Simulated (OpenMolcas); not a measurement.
# Er²⁺ among point charges: CASSCF and CASPT2 levels and susceptibility

Aim: the splitting of the states of Er²⁺ in the field of 8 point charges, its lowest levels with spin-orbit coupling and its magnetic susceptibility.

The numbers are computed with OpenMolcas 26.06 (state-averaged CASSCF and CASPT2, spin-orbit coupling by RASSI with atomic mean-field integrals), except any that are marked as measured or tabulated.

## Step 1: The atom as given

| Quantity | Value |
| --- | --- |
| Species | Er²⁺ (erbium, Z = 68, 66 electrons) |
| Basis | ANO-RCC-VDZP [7s6p4d2f1g], 68 functions |
| Scalar Hamiltonian | DKH2, point nucleus |
| Inactive shells | 1s 2s 2p 3s 3p 3d 4s 4p 4d 5s 5p |
| Active space | 12 electrons in 7 orbitals (4f) |
| Some configurations of this space | 4f¹² |
| Orbitals | optimised for the highest spin of each parity, averaged over all roots |

The outer shells:

4f12
```
4f [↑↓][↑↓][↑↓][↑↓][↑↓][↑ ][↑ ]
```

The ion sits among 8 point charges of -2 e arranged as a hexagonal bipyramid (D6h), 2.79 Å from the ion, with the axial distance 3.097 Å.

The work runs as a chain of OpenMolcas steps in one folder; each step below is one input file. Labels, J, g values, rates, χT and fits are worked out afterwards by a script from the matrices that RASSI stores. The input lists half of the charges; inversion (Group=XYZ) makes the rest.

## Step 2: GATEWAY and SEWARD: basis and integrals

File a.inp:

```
&GATEWAY
Coord
1

Er 0.0 0.0 0.0
Basis=ANO-RCC-VDZP
Group=XYZ
NoMove
AngMom=0.0 0.0 0.0
AMFI
XField
4 Angstrom 0
2.790000 0.000000 0.000000 -2.000000
1.395000 2.416211 0.000000 -2.000000
1.395000 -2.416211 0.000000 -2.000000
0.000000 0.000000 3.096900 -2.000000
&SEWARD
```

Launch:

```
$ OMP_NUM_THREADS=1 MOLCAS_MEM=2252 MOLCAS_PROJECT=a pymolcas a.inp > a.log
```

The program printed:

```text
Basis set label: ER.ANO-RCC...7S6P4D2F1G.

      Electronic valence basis set:
      ------------------
      Associated Effective Charge  68.000000 au
      Associated Actual Charge     68.000000 au
      Nuclear Model: Point charge

      Shell  nPrim  nBasis  Cartesian Spherical Contaminant
         s      25       7        X
         p      22       6        X
         d      15       4                 X
         f      11       2                 X
         g       4       1                 X
                  Relativistic Douglas-Kroll-Hess integrals:
                    - DKH order of Hamiltonian: 2
                    - DKH order of Properties : 0
                  Atomic mean-field integrals
```

## Step 3: CASSCF: triplets of even parity, 21 roots

File a.inp:

```
&RASSCF
FileOrb=start.orb
Symmetry=1
Spin=3
nActEl=12 0 0
Inactive=15 12
Ras2=0 7
CIRoot=21 21 1
SDav=21
CIMx=300
Iter=120 100
PrWF=0.3
OrbListing=Nothing
MaxOrb=0
>>> COPY $Project.JobIph JOB001
```

start.orb holds the contracted functions of the basis, ordered by shell, or the orbitals of the step before.

The program printed (excerpt; [...] marks lines left out):

```text
[...]
      Number of active orbitals                  7
[...]
      Spin quantum number                      1.0
[...]
      Active orbitals                            0   7
[...]
      Number of CSFs                            21
      Number of root(s) required                21
[...]
      Convergence after 10 iterations
[...]
      Natural orbitals and occupation numbers for root  1
      sym 2:   1.507767   1.999994   2.000000   1.492239   1.999994   1.507767   1.492239
      Natural orbitals and occupation numbers for root  2
      sym 2:   1.507767   1.507767   1.999994   1.999994   2.000000   1.492239   1.492239
      Natural orbitals and occupation numbers for root  3
      sym 2:   1.522506   2.000000   1.522506   1.999604   1.477890   1.999604   1.477890
::    RASSCF root number  1 Total energy: -13079.55241210
::    RASSCF root number  2 Total energy: -13079.55241210
::    RASSCF root number  3 Total energy: -13079.55006264
[...]
::    RASSCF root number 18 Total energy: -13079.51154195
::    RASSCF root number 19 Total energy: -13079.39599842
::    RASSCF root number 20 Total energy: -13079.38731831
::    RASSCF root number 21 Total energy: -13079.38731830
```

## Step 4: CASSCF: singlets of even parity, 28 roots

File a.inp:

```
&RASSCF
FileOrb=start.orb
Symmetry=1
Spin=1
nActEl=12 0 0
Inactive=15 12
Ras2=0 7
CIRoot=28 28 1
SDav=28
CIMx=300
Iter=120 100
PrWF=0.3
OrbListing=Nothing
MaxOrb=0
CIOnly
>>> COPY $Project.JobIph JOB002
```

The program printed (excerpt; [...] marks lines left out):

```text
[...]
      Number of active orbitals                  7
[...]
      Spin quantum number                      0.0
[...]
      Active orbitals                            0   7
[...]
      Number of CSFs                            28
      Number of root(s) required                28
[...]
      Natural orbitals and occupation numbers for root  1
      sym 2:   2.000000   1.915550   1.915550   1.168900   1.915550   1.915550   1.168900
      Natural orbitals and occupation numbers for root  2
      sym 2:   1.169786   1.915107   1.915107   1.169786   1.915107   1.915107   2.000000
      Natural orbitals and occupation numbers for root  3
      sym 2:   1.960767   1.849889   1.194307   1.849284   1.186684   1.999999   1.959070
::    RASSCF root number  1 Total energy: -13079.51067674
::    RASSCF root number  2 Total energy: -13079.51037323
::    RASSCF root number  3 Total energy: -13079.50991318
[...]
::    RASSCF root number 25 Total energy: -13079.39837986
::    RASSCF root number 26 Total energy: -13079.39837986
::    RASSCF root number 27 Total energy: -13079.39804062
::    RASSCF root number 28 Total energy: -13079.19810004
```

CIOnly: the orbitals of an earlier block are kept, and only the CI is solved.

## Step 5: RASSI: spin-orbit coupling between the states

File a.inp:

```
&RASSI
NrOfJobIphs=2 21 27
1 2 3 4 5 6 7 8 9 10 11 12 13 14 15 16 17 18 19 20 21
1 2 3 4 5 6 7 8 9 10 11 12 13 14 15 16 17 18 19 20 21 22 23 24 25 26 27
IphNames
JOB001
JOB002
EJob
SpinOrbit
DIPRint=1.0
SOCoupling=1000.0
Subsets=2
Property=9
'ANGMOM' 1 'ANGMOM' 2 'ANGMOM' 3 'MLTPL  1' 1 'MLTPL  1' 2 'MLTPL  1' 3
'AMFI' 1 'AMFI' 2 'AMFI' 3
SOProperty=3
'ANGMOM' 1 'ANGMOM' 2 'ANGMOM' 3
```

The program printed:

```text
SPIN-FREE ENERGIES:
  (Shifted by EMIN (a.u.) =     -13079.5524121022)

 SF State       Relative EMIN(au)   Rel lowest level(eV)    D:o, cm**(-1)      L_eff

     1             0.0000000000        0.0000000000              0.0000         5.0
     2             0.0000000000        0.0000000000              0.0000         5.0
     3             0.0023494591        0.0639320397            515.6467         5.0
     4             0.0023494591        0.0639320397            515.6467         5.0
     5             0.0044307404        0.1205665889            972.4351         5.0
     6             0.0047113400        0.1282020923           1034.0196         5.0
     7             0.0065590569        0.1784810309           1439.5466         5.0
     8             0.0065590569        0.1784810309           1439.5466         5.0
     9             0.0079362969        0.2159576406           1741.8158         5.0
    10             0.0079362969        0.2159576406           1741.8158         5.0
    11             0.0084264209        0.2292945930           1849.3856         5.0
    12             0.0369960242        1.0067131054           8119.6888         3.0
    13             0.0374779824        1.0198278547           8225.4664         3.0
    14             0.0374779824        1.0198278547           8225.4664         3.0
    15             0.0386628735        1.0520703831           8485.5199         3.0
    16             0.0386628735        1.0520703831           8485.5199         3.0
    17             0.0407721475        1.1094666549           8948.4521         3.0
    18             0.0408701565        1.1121336133           8969.9625         3.0
    22             0.0417353661        1.1356771659           9159.8541         4.0
    23             0.0420388703        1.1439359367           9226.4656         4.0
    24             0.0424989269        1.1564547154           9327.4363         4.0
    25             0.0424989269        1.1564547154           9327.4363         4.0
    26             0.0427579359        1.1635027087           9384.2822         4.0
    27             0.0427579359        1.1635027087           9384.2822         4.0
    28             0.0434392250        1.1820415294           9533.8079         4.0
    29             0.0434392250        1.1820415294           9533.8079         4.0
    30             0.0437908250        1.1916090524           9610.9752         4.0
    31             0.1193091606        3.2465676519          26185.3340         2.0
    32             0.1221503217        3.3238795830          26808.8968         2.0
    33             0.1221503217        3.3238795830          26808.8968         2.0
    34             0.1269465092        3.4543904948          27861.5383         2.0
    35             0.1269465092        3.4543904948          27861.5383         2.0
    36             0.1380770259        3.7572672828          30304.4044         6.0
    37             0.1380805343        3.7573627528          30305.1744         6.0
    38             0.1439417485        3.9168545164          31591.5622         6.0
    39             0.1439417485        3.9168545164          31591.5622         6.0
    40             0.1481760119        4.0320746922          32520.8756         6.0
    41             0.1481760119        4.0320746922          32520.8756         6.0
    42             0.1510661141        4.1107183792          33155.1797         6.0
    43             0.1511207581        4.1122053195          33167.1727         6.0
Eigenvalues of complex Hamiltonian:
   -----------------------------------
  (Shifted by EMIN (a.u.) =     -13079.5524121022)

 SO State       Relative EMIN(au)   Rel lowest level(eV)    D:o, cm**(-1)     J-value

     1            -0.0270348944        0.0000000000              0.0000         2.0
     2            -0.0270346008        0.0000079893              0.0644         2.0
     3            -0.0250457469        0.0541274612            436.5674         3.7
     4            -0.0250457469        0.0541274612            436.5674         3.7
     5            -0.0231365903        0.1060782571            855.5788         4.6
     6            -0.0231365903        0.1060782569            855.5788         4.6
     7            -0.0214691640        0.1514512375           1221.5366         5.3
     8            -0.0212640482        0.1570327243           1266.5543         5.3
     9            -0.0199062143        0.1939812662           1564.5644         5.7
    10            -0.0199062143        0.1939812669           1564.5644         5.7
    11            -0.0189434210        0.2201802065           1775.8731         5.9
    12            -0.0189434209        0.2201802097           1775.8732         5.9
    13            -0.0186062616        0.2293547812           1849.8711         6.0
    14             0.0055632945        0.8870419085           7154.4755         1.8
    15             0.0055632945        0.8870419084           7154.4755         1.8
    16             0.0057197381        0.8912989549           7188.8109         3.0
    17             0.0058635065        0.8952110940           7220.3644         2.6
    18             0.0058635066        0.8952110946           7220.3644         2.6
    19             0.0059939121        0.8987596092           7248.9851         3.0
    20             0.0061876775        0.9040322350           7291.5117         3.3
    21             0.0061876775        0.9040322340           7291.5117         3.3
    22             0.0064234821        0.9104488041           7343.2648         3.9
    23             0.0064234821        0.9104488039           7343.2648         3.9
    24             0.0065145071        0.9129257228           7363.2425         4.0
    25             0.0089753943        0.9798898745           7903.3448         2.8
    26             0.0089753943        0.9798898749           7903.3448         2.8
    27             0.0103547036        1.0174227930           8206.0682         4.0
    28             0.0103563896        1.0174686690           8206.4383         4.0
    29             0.0117785121        1.0561665939           8518.5581         4.6
    30             0.0117785120        1.0561665917           8518.5581         4.6
    31             0.0127791721        1.0833959418           8738.1776         4.9
    32             0.0127791724        1.0833959486           8738.1776         4.9
    33             0.0131429815        1.0932957000           8818.0245         5.0
    34             0.0283677635        1.5075831221          12159.4779         1.6
    35             0.0283677635        1.5075831219          12159.4779         1.6
    36             0.0294540716        1.5371430719          12397.8950         2.8
    37             0.0297245687        1.5445036724          12457.2622         2.8
    38             0.0307625033        1.5727473111          12685.0625         3.5
    39             0.0307625033        1.5727473105          12685.0625         3.5
    40             0.0316443149        1.5967426293          12878.5978         3.9
    41             0.0316443149        1.5967426270          12878.5978         3.9
Weights of the five most important spin-orbit-free states for each spin-orbit state.

 SO State  Total energy (au)           Spin-free states, spin, and weights
 -------------------------------------------------------------------------------------------------------
    1        -0.027035       2 1.0  0.4970    1 1.0  0.4970   37 0.0  0.0059   11 1.0  0.0000    9 1.0  0.0000
    2        -0.027035       1 1.0  0.4970    2 1.0  0.4970   36 0.0  0.0059    9 1.0  0.0000   10 1.0  0.0000
    3        -0.025046       3 1.0  0.4038    4 1.0  0.4038    2 1.0  0.0952    1 1.0  0.0912   38 0.0  0.0029
    4        -0.025046       3 1.0  0.4038    4 1.0  0.4038    1 1.0  0.0952    2 1.0  0.0912   39 0.0  0.0029
    5        -0.023137       5 1.0  0.3314    4 1.0  0.3254    6 1.0  0.3135    1 1.0  0.0086    2 1.0  0.0086
    6        -0.023137       5 1.0  0.3314    3 1.0  0.3254    6 1.0  0.3135    2 1.0  0.0086    1 1.0  0.0086
    7        -0.021469       5 1.0  0.4385    7 1.0  0.2469    8 1.0  0.2469    4 1.0  0.0307    3 1.0  0.0307
    8        -0.021264       6 1.0  0.4358    8 1.0  0.2585    7 1.0  0.2585    3 1.0  0.0204    4 1.0  0.0204
    9        -0.019906       7 1.0  0.5032    9 1.0  0.1958   10 1.0  0.1958    6 1.0  0.0570    5 1.0  0.0416
   10        -0.019906       8 1.0  0.5032    9 1.0  0.1958   10 1.0  0.1958    6 1.0  0.0570    5 1.0  0.0416
   11        -0.018943       9 1.0  0.5381   11 1.0  0.2993    8 1.0  0.0780    7 1.0  0.0780   46 0.0  0.0053
   12        -0.018943      10 1.0  0.5381   11 1.0  0.2993    8 1.0  0.0780    7 1.0  0.0780   47 0.0  0.0053
```

These steps: 6.5 s of run time, 1 thread, shared host.

States without spin-orbit coupling:

| state | degeneracy | E (cm-1) | free-ion L (%) |
| --- | --- | --- | --- |
| triplet | 2 | 0 | H (100) |
| triplet | 2 | 516 | H (100) |
| triplet | 1 | 972 | H (99) |
| triplet | 1 | 1034 | H (99) |
| triplet | 2 | 1440 | H (99) |
| triplet | 2 | 1742 | H (99) |
| triplet | 1 | 1849 | H (99) |
| triplet | 1 | 8120 | F (99) |
| triplet | 2 | 8225 | F (99) |
| triplet | 2 | 8486 | F (99) |
| triplet | 1 | 8948 | F (99) |
| triplet | 1 | 8970 | F (99) |
| singlet | 1 | 9160 | G (100) |
| singlet | 1 | 9226 | G (100) |
| singlet | 2 | 9327 | G (100) |
| singlet | 2 | 9384 | G (100) |
| singlet | 2 | 9534 | G (100) |
| singlet | 1 | 9611 | G (100) |
| singlet | 1 | 26185 | D (100) |
| singlet | 2 | 26809 | D (100) |
| singlet | 2 | 27862 | D (100) |
| singlet | 1 | 30304 | I (100) |
| singlet | 1 | 30305 | I (100) |
| singlet | 2 | 31592 | I (100) |

With spin-orbit coupling:

```csv
E (cm-1),Degeneracy,2S+1,J,abs mJ (%),g
0.0,1,3,6.00,6 (100),
0.1,1,3,6.00,6 (100),
436.6,2,3,6.00,5 (100),0.00 0.00 11.62
855.6,2,3,5.99,4 (100),0.00 0.00 9.25
1222,1,3,5.99,3 (100),
1267,1,3,5.99,3 (100),
1565,2,3,5.98,2 (100),0.00 0.00 4.58
1776,2,3,5.98,1 (100),0.00 0.00 2.29
1850,1,3,5.98,0 (100),
7154,2,3,4.99,5 (99),0.00 0.00 10.25
7189,1,3,4.11,3 (100),
7220,2,3,4.32,4 (80),0.00 0.00 5.62
7249,1,3,4.09,3 (100),
7292,2,3,4.10,2 (80),0.00 0.00 1.82
7343,2,3,4.03,1 (99),0.00 0.00 2.03
7363,1,3,4.01,0 (100),
7903,2,3,4.67,4 (100),0.00 0.00 8.81
8206,1,3,4.93,3 (100),
8206,1,3,4.91,3 (100),
8519,2,3,4.97,2 (100),0.00 0.00 4.31
8738,2,3,4.98,1 (100),0.00 0.00 2.13
8818,1,3,4.98,0 (100),
12159,2,3,4.00,4 (100),0.00 0.00 7.86
12398,1,3,3.99,3 (100),
```

The table of states holds 24 of 32 computed; the rest, higher up, is left out. Principal g values are given for doublets only; a zero marks a field direction without first-order Zeeman splitting.

Powder χT (cm³ K/mol): 6.13 at 2 K, 6.14 at 5 K, 6.15 at 10 K, 6.19 at 20 K, 6.29 at 50 K, 6.45 at 100 K, 6.59 at 150 K, 6.70 at 200 K, 6.78 at 250 K, 6.84 at 300 K.

Stevens parameters of the J = 6 multiplet, 1850 cm⁻¹ wide (cm⁻¹): B20 = -1.711e+01, B40 = 1.486e-02, B60 = -3.311e-05, B66 = -7.502e-04.

(Continued in part 2 of 2.)

Timing: of two timed runs behind this, the shorter took 6.3 s of wall time and the longer 6.5 s, on one thread (processor not recorded).
